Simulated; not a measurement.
# MoP4: rigid cleavage

The task, for MoP4: open the crystal across a (0 -1 0) plane.

Method: DFT r2SCAN, scalar-relativistic, plane waves, PAW.

3 further runs of the same task are left out: 3 set aside as unsound or not needed.

## Step 1: The system as given

It takes space group C2/c (No. 15, monoclinic). Conventional cell: a = 5.324 Å, b = 11.167 Å, c = 5.861 Å, α = 90.00°, β = 110.80°, γ = 90.00°. Around Mo (site symmetry 2) lie 6 P at 2.39 to 2.48 Å. P (site symmetry 1) has 2 P at 2.20 to 2.24 Å and 2 Mo at 2.39 to 2.48 Å in its first shell of neighbours. P (site symmetry 1) is surrounded by 3 P at 2.21 to 2.24 Å and 1 Mo at 2.46 Å.

Coordinates:

```
CELL_PARAMETERS angstrom
-5.32432 0.00000 0.01229
2.06850 0.00000 -5.48364
0.00000 -11.16666 0.00000
ATOMIC_POSITIONS crystal
Mo 0.00000 0.75000 0.94049
Mo 0.50000 0.75000 0.44049
Mo 0.00000 0.25000 0.05951
Mo 0.50000 0.25000 0.55951
P 0.22074 0.31639 0.40637
P 0.72074 0.31639 0.90637
P 0.77926 0.18361 0.40637
P 0.27926 0.18361 0.90637
P 0.77926 0.68361 0.59363
P 0.27926 0.68361 0.09363
P 0.22074 0.81639 0.59363
P 0.72074 0.81639 0.09363
P 0.22205 0.81101 0.27693
P 0.72205 0.81101 0.77693
P 0.77795 0.68899 0.27693
P 0.27795 0.68899 0.77693
P 0.77795 0.18899 0.72307
P 0.27795 0.18899 0.22307
P 0.22205 0.31101 0.72307
P 0.72205 0.31101 0.22307
```

It is built from the cell relaxed beforehand with the same method (16.29 Å³/atom).

## Step 2: Zero of the scan

input.yaml reads:

```yaml
crystal:
  lattice:
    - [-5.3243198926, 0.0, 0.0122944543]
    - [2.0685014704, 0.0, -5.4836371914]
    - [0.0, -11.1666605406, 0.0]
  atoms:
    - { symbol: Mo, position: [1.0, 0.75, 0.9404888526] }
    - { symbol: Mo, position: [0.5, 0.75, 0.4404888526] }
    - { symbol: Mo, position: [1.0, 0.25, 0.0595111474] }
    - { symbol: Mo, position: [0.5, 0.25, 0.5595111474] }
    - { symbol: P, position: [0.2207381397, 0.3163926547, 0.4063663399] }
    - { symbol: P, position: [0.7207381397, 0.3163926547, 0.9063663399] }
    - { symbol: P, position: [0.7792618603, 0.1836073453, 0.4063663399] }
    - { symbol: P, position: [0.2792618603, 0.1836073453, 0.9063663399] }
    - { symbol: P, position: [0.7792618603, 0.6836073453, 0.5936336601] }
    - { symbol: P, position: [0.2792618603, 0.6836073453, 0.0936336601] }
    - { symbol: P, position: [0.2207381397, 0.8163926547, 0.5936336601] }
    - { symbol: P, position: [0.7207381397, 0.8163926547, 0.0936336601] }
    - { symbol: P, position: [0.222051125, 0.8110052141, 0.2769327142] }
    - { symbol: P, position: [0.722051125, 0.8110052141, 0.7769327142] }
    - { symbol: P, position: [0.777948875, 0.6889947859, 0.2769327142] }
    - { symbol: P, position: [0.277948875, 0.6889947859, 0.7769327142] }
    - { symbol: P, position: [0.777948875, 0.1889947859, 0.7230672858] }
    - { symbol: P, position: [0.277948875, 0.1889947859, 0.2230672858] }
    - { symbol: P, position: [0.222051125, 0.3110052141, 0.7230672858] }
    - { symbol: P, position: [0.722051125, 0.3110052141, 0.2230672858] }
basis:
  ecutwfc: 500
kpoints:
  mp_grid: { grid: [8, 7, 4] }
hamiltonian:
  xc: r2scan
scf:
  occupations: { method: gaussian, width: 0.15 }
output:
  forces: true
  stress: true
  eigenvalues: true
```

Launch:

```console
> dft run input.yaml --threads 2 --pin off --max-ram 5120MiB --backend cpu --events-out ev --progress --plain --runs-dir out
```

Standard output, shortened:

```text
Warning: RAYON_NUM_THREADS=2 ignored (pool sized by the plan → 2); use --threads N
[...]
Pseudopotentials: kind: paw
Pseudopotential: Mo, paw, valence charge 14, recommended cutoff 500 eV (meta_gga), Mo.paw
Pseudopotential: P, paw, valence charge 5, recommended cutoff 500 eV (meta_gga), P.paw
Functional definition: r2SCAN
[...]
Crystal: 20 atoms, lattice volume = 325.745 Å³
Basis set: ecut = 500 eV, 8279 PW (Γ), exchange–correlation on 160×180×360 points (64 copies of the dense FFT grid, shifted against one another)
Bands: 88, of which v1, the nominal top of the filled ones, is band 68 counted from 1 (67 counted from 0)
Symmetry: 8 space group operations
Space group: C2/c (ITA 15), of the structure as read, at distance tolerance 6.9e-5 Å
k-points: 87 of 224
[...]
SCF iter   1: F=—  HF=-32024.725038 eV  |F-HF|=—  |Δ(HF+E_count)|=         —  Δρ=9.48e-3  dr2=3.16e-1  dr2_τ=2.43e-1  ethr=1.77e-3  ⟨swp⟩=7.8  Hψ=38488  notcnv=0
[...]
SCF iter   8: F=-32024.963903 eV  HF=-32024.963903 eV  |F-HF|=1.82e-8  |Δ(HF+E_count)|=   1.81e-7  Δρ=2.89e-6  dr2=5.01e-8  dr2_τ=3.78e-9  ethr=7.35e-11  ⟨swp⟩=13.0  Hψ=43204  notcnv=0
[...]
SCF converged after 8 iterations
Free energy (F): -32024.963903 eV
[...]
E sigma→0 (E₀):  -32024.957215 eV
Entropy (-TS):   -0.013376 eV (-0.669 meV/atom)
Fermi energy:    11.815204 eV
[...]
--- Forces (eV/Å), atoms counted from 1 ---
  atom   1  Mo     0.00000000     0.00931175    -0.00000000
  atom   2  Mo     0.00000000     0.00931175    -0.00000000
  atom   3  Mo    -0.00000000    -0.00931175     0.00000000
  atom   4  Mo    -0.00000000    -0.00931175     0.00000000
  atom   5  P     -0.00062733     0.00096910    -0.00188365
  atom   6  P     -0.00062733     0.00096910    -0.00188365
  atom   7  P      0.00062733     0.00096910     0.00188365
  atom   8  P      0.00062733     0.00096910     0.00188365
[...]
--- Stress (GPa, compression-positive) ---
       -0.000664       0.000000      -0.012278
        0.000000       0.005821      -0.000000
       -0.012279      -0.000000       0.005361
  P = ⅓ Tr σ = 0.0035 GPa (0.035 kbar)
--- Band table (eV; the first three rows and the last of 87) ---
[...]
```

Run time: 1.9 min. Hardware: 2 threads of Oxide Virtual Turin-like (Zen 5), shared host; peak memory 2.7 GiB.

The cell is repeated 2 times, 20 atoms in all. The reference gives a free energy of -32024.9639 eV, pressure 0.00 GPa, largest force 0.009 eV/Å and gap on the mesh none (metal).

## Step 3: Next: rigid cleavage

The cut lies on the cell's a–b face, a (0 -1 0) plane of area 29.17 Å², between layers 1.45 Å apart (P below, P above); the cell is 11.2 Å thick. Vector c is lengthened by d along the normal with the atoms' Cartesian places fixed: one unrelaxed cut per cell.

## Step 4: d = 1.00 Å

input.yaml reads:

```yaml
crystal:
  lattice:
    - [-5.3243198926, 0.0, 0.0122944543]
    - [2.0685014704, 0.0, -5.4836371914]
    - [0.0, -12.1666605406, 0.0]
  atoms:
    - { symbol: Mo, position: [1.0, 0.75, 0.7178534351] }
    - { symbol: Mo, position: [0.5, 0.75, 0.2589493462] }
    - { symbol: Mo, position: [1.0, 0.25, 0.8270930706] }
    - { symbol: Mo, position: [0.5, 0.25, 0.3681889817] }
    - { symbol: P, position: [0.2207381397, 0.3163926547, 0.227631425] }
    - { symbol: P, position: [0.7207381397, 0.3163926547, 0.6865355139] }
    - { symbol: P, position: [0.7792618603, 0.1836073453, 0.227631425] }
    - { symbol: P, position: [0.2792618603, 0.1836073453, 0.6865355139] }
    - { symbol: P, position: [0.7792618603, 0.6836073453, 0.3995069029] }
    - { symbol: P, position: [0.2792618603, 0.6836073453, 0.8584109918] }
    - { symbol: P, position: [0.2207381397, 0.8163926547, 0.3995069029] }
    - { symbol: P, position: [0.7207381397, 0.8163926547, 0.8584109918] }
    - { symbol: P, position: [0.222051125, 0.8110052141, 0.1088361848] }
    - { symbol: P, position: [0.722051125, 0.8110052141, 0.5677402737] }
    - { symbol: P, position: [0.777948875, 0.6889947859, 0.1088361848] }
    - { symbol: P, position: [0.277948875, 0.6889947859, 0.5677402737] }
    - { symbol: P, position: [0.777948875, 0.1889947859, 0.518302143] }
    - { symbol: P, position: [0.277948875, 0.1889947859, 0.0593980542] }
    - { symbol: P, position: [0.222051125, 0.3110052141, 0.518302143] }
    - { symbol: P, position: [0.722051125, 0.3110052141, 0.0593980542] }
basis:
  ecutwfc: 500
kpoints:
  mp_grid: { grid: [8, 7, 4] }
hamiltonian:
  xc: r2scan
scf:
  occupations: { method: gaussian, width: 0.15 }
output:
  forces: true
  stress: true
  eigenvalues: true
```

Launch:

```console
> dft run input.yaml --threads 2 --pin off --max-ram 5120MiB --backend cpu --events-out ev --progress --plain --runs-dir out
```

Standard output, shortened:

```text
Warning: RAYON_NUM_THREADS=2 ignored (pool sized by the plan → 2); use --threads N
[...]
[... 4 set-up lines as earlier in the session ...]
[...]
Crystal: 20 atoms, lattice volume = 354.916 Å³
Basis set: ecut = 500 eV, 9031 PW (Γ), exchange–correlation on 160×180×360 points (64 copies of the dense FFT grid, shifted against one another)
Bands: 88, of which v1, the nominal top of the filled ones, is band 68 counted from 1 (67 counted from 0)
Symmetry: 2 space group operations
Space group: P2 (ITA 3), of the structure as read, at distance tolerance 7.1e-5 Å
k-points: 87 of 224 (time reversal used)
[...]
SCF converged after 13 iterations
Free energy (F): -32021.399896 eV
[...]
E sigma→0 (E₀):  -32021.379340 eV
Entropy (-TS):   -0.041113 eV (-2.056 meV/atom)
Fermi energy:    10.123619 eV
[...]
--- Forces (eV/Å), atoms counted from 1 ---
  atom   1  Mo     0.00000000    -1.01924085     0.00000000
  atom   2  Mo    -0.00000000     0.06573139    -0.00000000
  atom   3  Mo    -0.00000000     0.61409264    -0.00000000
  atom   4  Mo     0.00000000    -0.27377897     0.00000000
  atom   5  P      0.06396211     0.03281385    -0.15299062
  atom   6  P     -0.95580800    -0.89848806    -0.05826598
  atom   7  P     -0.06396211     0.03281385     0.15299062
  atom   8  P      0.95580800    -0.89848806     0.05826598
[...]
--- Stress (GPa, compression-positive) ---
       -1.595572       0.000000       0.152538
        0.000000      -5.725809       0.000000
        0.152538       0.000000      -2.135999
  P = ⅓ Tr σ = -3.1525 GPa (-31.525 kbar)
--- Band table (eV; the first three rows and the last of 87) ---
[...]
```

Wall time 3.2 min (2 threads of Oxide Virtual Turin-like (Zen 5), shared host); peak memory 2.8 GiB.

## Step 5: At d = 3.00 Å

input.yaml reads:

```yaml
crystal:
  lattice:
    - [-5.3243198926, 0.0, 0.0122944543]
    - [2.0685014704, 0.0, -5.4836371914]
    - [0.0, -14.1666605406, 0.0]
  atoms:
    - { symbol: Mo, position: [1.0, 0.75, 0.6165093769] }
    - { symbol: Mo, position: [0.5, 0.75, 0.2223917756] }
    - { symbol: Mo, position: [1.0, 0.25, 0.7103269395] }
    - { symbol: Mo, position: [0.5, 0.25, 0.3162093383] }
    - { symbol: P, position: [0.2207381397, 0.3163926547, 0.1954952099] }
    - { symbol: P, position: [0.7207381397, 0.3163926547, 0.5896128112] }
    - { symbol: P, position: [0.7792618603, 0.1836073453, 0.1954952099] }
    - { symbol: P, position: [0.2792618603, 0.1836073453, 0.5896128112] }
    - { symbol: P, position: [0.7792618603, 0.6836073453, 0.343105904] }
    - { symbol: P, position: [0.2792618603, 0.6836073453, 0.7372235053] }
    - { symbol: P, position: [0.2207381397, 0.8163926547, 0.343105904] }
    - { symbol: P, position: [0.7207381397, 0.8163926547, 0.7372235053] }
    - { symbol: P, position: [0.222051125, 0.8110052141, 0.0934710697] }
    - { symbol: P, position: [0.722051125, 0.8110052141, 0.487588671] }
    - { symbol: P, position: [0.777948875, 0.6889947859, 0.0934710697] }
    - { symbol: P, position: [0.277948875, 0.6889947859, 0.487588671] }
    - { symbol: P, position: [0.777948875, 0.1889947859, 0.4451300442] }
    - { symbol: P, position: [0.277948875, 0.1889947859, 0.0510124429] }
    - { symbol: P, position: [0.222051125, 0.3110052141, 0.4451300442] }
    - { symbol: P, position: [0.722051125, 0.3110052141, 0.0510124429] }
basis:
  ecutwfc: 500
kpoints:
  mp_grid: { grid: [8, 7, 4] }
hamiltonian:
  xc: r2scan
scf:
  occupations: { method: gaussian, width: 0.15 }
output:
  forces: true
  stress: true
  eigenvalues: true
  write_density: true
  write_potential: true
  elf: true
  volumetric_format: npy
```

Launch:

```console
> dft run input.yaml --threads 2 --pin off --max-ram 5120MiB --backend cpu --events-out ev --progress --plain --runs-dir out
```

Standard output, shortened:

```text
Warning: RAYON_NUM_THREADS=2 ignored (pool sized by the plan → 2); use --threads N
[...]
[... 4 set-up lines as earlier in the session ...]
[...]
Crystal: 20 atoms, lattice volume = 413.259 Å³
Basis set: ecut = 500 eV, 10521 PW (Γ), exchange–correlation on 160×180×432 points (64 copies of the dense FFT grid, shifted against one another)
Bands: 88, of which v1, the nominal top of the filled ones, is band 68 counted from 1 (67 counted from 0)
[... 1 set-up line as earlier in the session ...]
Space group: P2 (ITA 3), of the structure as read, at distance tolerance 7.4e-5 Å
k-points: 87 of 224 (time reversal used)
[...]
SCF converged after 10 iterations
Free energy (F): -32019.447549 eV
[...]
E sigma→0 (E₀):  -32019.405901 eV
Entropy (-TS):   -0.083295 eV (-4.165 meV/atom)
Fermi energy:    7.804988 eV
[...]
--- Forces (eV/Å), atoms counted from 1 ---
  atom   1  Mo    -0.00000000    -0.92136768    -0.00000000
  atom   2  Mo     0.00000000     0.32157895     0.00000000
  atom   3  Mo     0.00000000     2.32729796     0.00000000
  atom   4  Mo     0.00000000    -1.05163575     0.00000000
  atom   5  P     -0.00327994     0.06898517    -0.05779885
  atom   6  P     -1.00941711    -1.11433043    -0.18455359
  atom   7  P      0.00327994     0.06898517     0.05779885
  atom   8  P      1.00941711    -1.11433043     0.18455359
[...]
--- Stress (GPa, compression-positive) ---
       -0.250969       0.000000      -0.050046
        0.000000      -1.556059       0.000000
       -0.050046       0.000000      -3.202747
  P = ⅓ Tr σ = -1.6699 GPa (-16.699 kbar)
--- Band table (eV; the first three rows and the last of 87) ---
[...]
```

It took 4.8 min on 2 threads of Oxide Virtual Turin-like (Zen 5), shared host; peak memory 3.3 GiB.

Density in a lattice plane of the grid's cell (edges 5.32 and 14.17 Å, at 0.184 of the third edge), which holds P.

Ten even steps from ' ' (0.00 e/Å³) to '@' (5.58 e/Å³):
```
                    
                    
                    
                    
++..              --
@@--            ..##
......            ..
        ........    
    ....      ..    
    ..        ....  
....              ..
              ....  
        ==**..      
      ..**@@--      
          ..  ....  
......            ..
              ....  
    ....      ..    
        ........    
    ....            
```
Columns run along the first of these edges and rows up along the second, over one cell in 10 and 20 even steps from the bottom left corner. Atoms in the plane (fractional): P at (0.78, 0.20), P at (0.28, 0.59), P at (0.78, 0.45), P at (0.28, 0.05).

ELF in the same plane.

Ten even steps from '0' (0.00) to '9' (0.97):
```
0798315871
0011000000
0000000000
2000000001
7300000116
7634102337
3388546853
3730787784
0475666761
3587205875
8757337107
6786226976
0231673352
0233775231
5686233875
8778327207
5576104866
0586555872
2820687784
1999758994
```
Columns run along the first of these edges and rows up along the second, over one cell in 10 and 20 even steps from the bottom left corner. Atoms in the plane (fractional): P at (0.78, 0.20), P at (0.28, 0.59), P at (0.78, 0.45), P at (0.28, 0.05).

Both are smooth fields of the valence electrons: close to the nuclei they are not physical.

Maxima of ELF outside the ion cores: 0.98 beside P, off the lines to its neighbours, 1.0 Å from P; 0.92 in the shell around P, 0.8 Å from P; 0.91 on the P–P line, 1.1 Å from P.

## Step 6: At d = 0.50 Å

input.yaml reads:

```yaml
crystal:
  lattice:
    - [-5.3243198926, 0.0, 0.0122944543]
    - [2.0685014704, 0.0, -5.4836371914]
    - [0.0, -11.6666605406, 0.0]
  atoms:
    - { symbol: Mo, position: [1.0, 0.75, 0.7486185985] }
    - { symbol: Mo, position: [0.5, 0.75, 0.2700471811] }
    - { symbol: Mo, position: [1.0, 0.25, 0.8625399351] }
    - { symbol: Mo, position: [0.5, 0.25, 0.3839685178] }
    - { symbol: P, position: [0.2207381397, 0.3163926547, 0.2373870626] }
    - { symbol: P, position: [0.7207381397, 0.3163926547, 0.7159584799] }
    - { symbol: P, position: [0.7792618603, 0.1836073453, 0.2373870626] }
    - { symbol: P, position: [0.2792618603, 0.1836073453, 0.7159584799] }
    - { symbol: P, position: [0.7792618603, 0.6836073453, 0.4166286363] }
    - { symbol: P, position: [0.2792618603, 0.6836073453, 0.8952000536] }
    - { symbol: P, position: [0.2207381397, 0.8163926547, 0.4166286363] }
    - { symbol: P, position: [0.7207381397, 0.8163926547, 0.8952000536] }
    - { symbol: P, position: [0.222051125, 0.8110052141, 0.1135005952] }
    - { symbol: P, position: [0.722051125, 0.8110052141, 0.5920720125] }
    - { symbol: P, position: [0.777948875, 0.6889947859, 0.1135005952] }
    - { symbol: P, position: [0.277948875, 0.6889947859, 0.5920720125] }
    - { symbol: P, position: [0.777948875, 0.1889947859, 0.5405151037] }
    - { symbol: P, position: [0.277948875, 0.1889947859, 0.0619436864] }
    - { symbol: P, position: [0.222051125, 0.3110052141, 0.5405151037] }
    - { symbol: P, position: [0.722051125, 0.3110052141, 0.0619436864] }
basis:
  ecutwfc: 500
kpoints:
  mp_grid: { grid: [8, 7, 4] }
hamiltonian:
  xc: r2scan
scf:
  occupations: { method: gaussian, width: 0.15 }
output:
  forces: true
  stress: true
  eigenvalues: true
```

Launch:

```console
> dft run input.yaml --threads 2 --pin off --max-ram 5120MiB --backend cpu --events-out ev --progress --plain --runs-dir out
```

Standard output, shortened:

```text
Warning: RAYON_NUM_THREADS=2 ignored (pool sized by the plan → 2); use --threads N
[...]
[... 4 set-up lines as earlier in the session ...]
[...]
Crystal: 20 atoms, lattice volume = 340.331 Å³
Basis set: ecut = 500 eV, 8649 PW (Γ), exchange–correlation on 160×180×360 points (64 copies of the dense FFT grid, shifted against one another)
Bands: 88, of which v1, the nominal top of the filled ones, is band 68 counted from 1 (67 counted from 0)
[... 1 set-up line as earlier in the session ...]
Space group: P2 (ITA 3), of the structure as read, at distance tolerance 7.0e-5 Å
k-points: 87 of 224 (time reversal used)
[...]
SCF converged after 12 iterations
Free energy (F): -32023.334713 eV
[...]
E sigma→0 (E₀):  -32023.329031 eV
Entropy (-TS):   -0.011363 eV (-0.568 meV/atom)
Fermi energy:    11.102871 eV
[...]
--- Forces (eV/Å), atoms counted from 1 ---
  atom   1  Mo     0.00000000    -0.84024996     0.00000000
  atom   2  Mo     0.00000000     0.18614980    -0.00000000
  atom   3  Mo    -0.00000000    -0.64162722     0.00000000
  atom   4  Mo     0.00000000     0.13741955     0.00000000
  atom   5  P      0.09982817     0.00405350    -0.11287379
  atom   6  P     -0.63230109    -0.61550760     0.02354478
  atom   7  P     -0.09982817     0.00405350     0.11287379
  atom   8  P      0.63230109    -0.61550760    -0.02354478
[...]
--- Stress (GPa, compression-positive) ---
       -1.833454       0.000000       0.244334
        0.000000      -6.751855      -0.000000
        0.244334      -0.000000      -1.055503
  P = ⅓ Tr σ = -3.2136 GPa (-32.136 kbar)
--- Band table (eV; the first three rows and the last of 87) ---
[...]
```

Wall time 4.5 min (2 threads of Oxide Virtual Turin-like (Zen 5), shared host); peak memory 2.8 GiB.

## Step 7: The scan collected

The scan, with free energies counted from the undisturbed cell:

| d (Å) | energy (J/m²) | traction (GPa) |
| --- | --- | --- |
| 0.00 | 0.00 | 0.0 |
| 0.50 | 0.89 | 24.5 |
| 1.00 | 1.96 | 16.8 |
| 3.00 | 3.03 | 0.8 |

## Step 8: What came out

| quantity | value |
| --- | --- |
| energy at d = 3.00 Å | 3.03 J/m² |
| largest traction sampled | 24.5 GPa at d = 0.50 Å |

**Reading.** At the widest gap sampled, 3.00 Å, the traction is still 0.8 GPa, so 3.03 J/m² is not yet the full work of separation. The traction peaks at 24.5 GPa near 0.50 Å, an estimate of the ideal strength of rigid blocks on this coarse sampling.
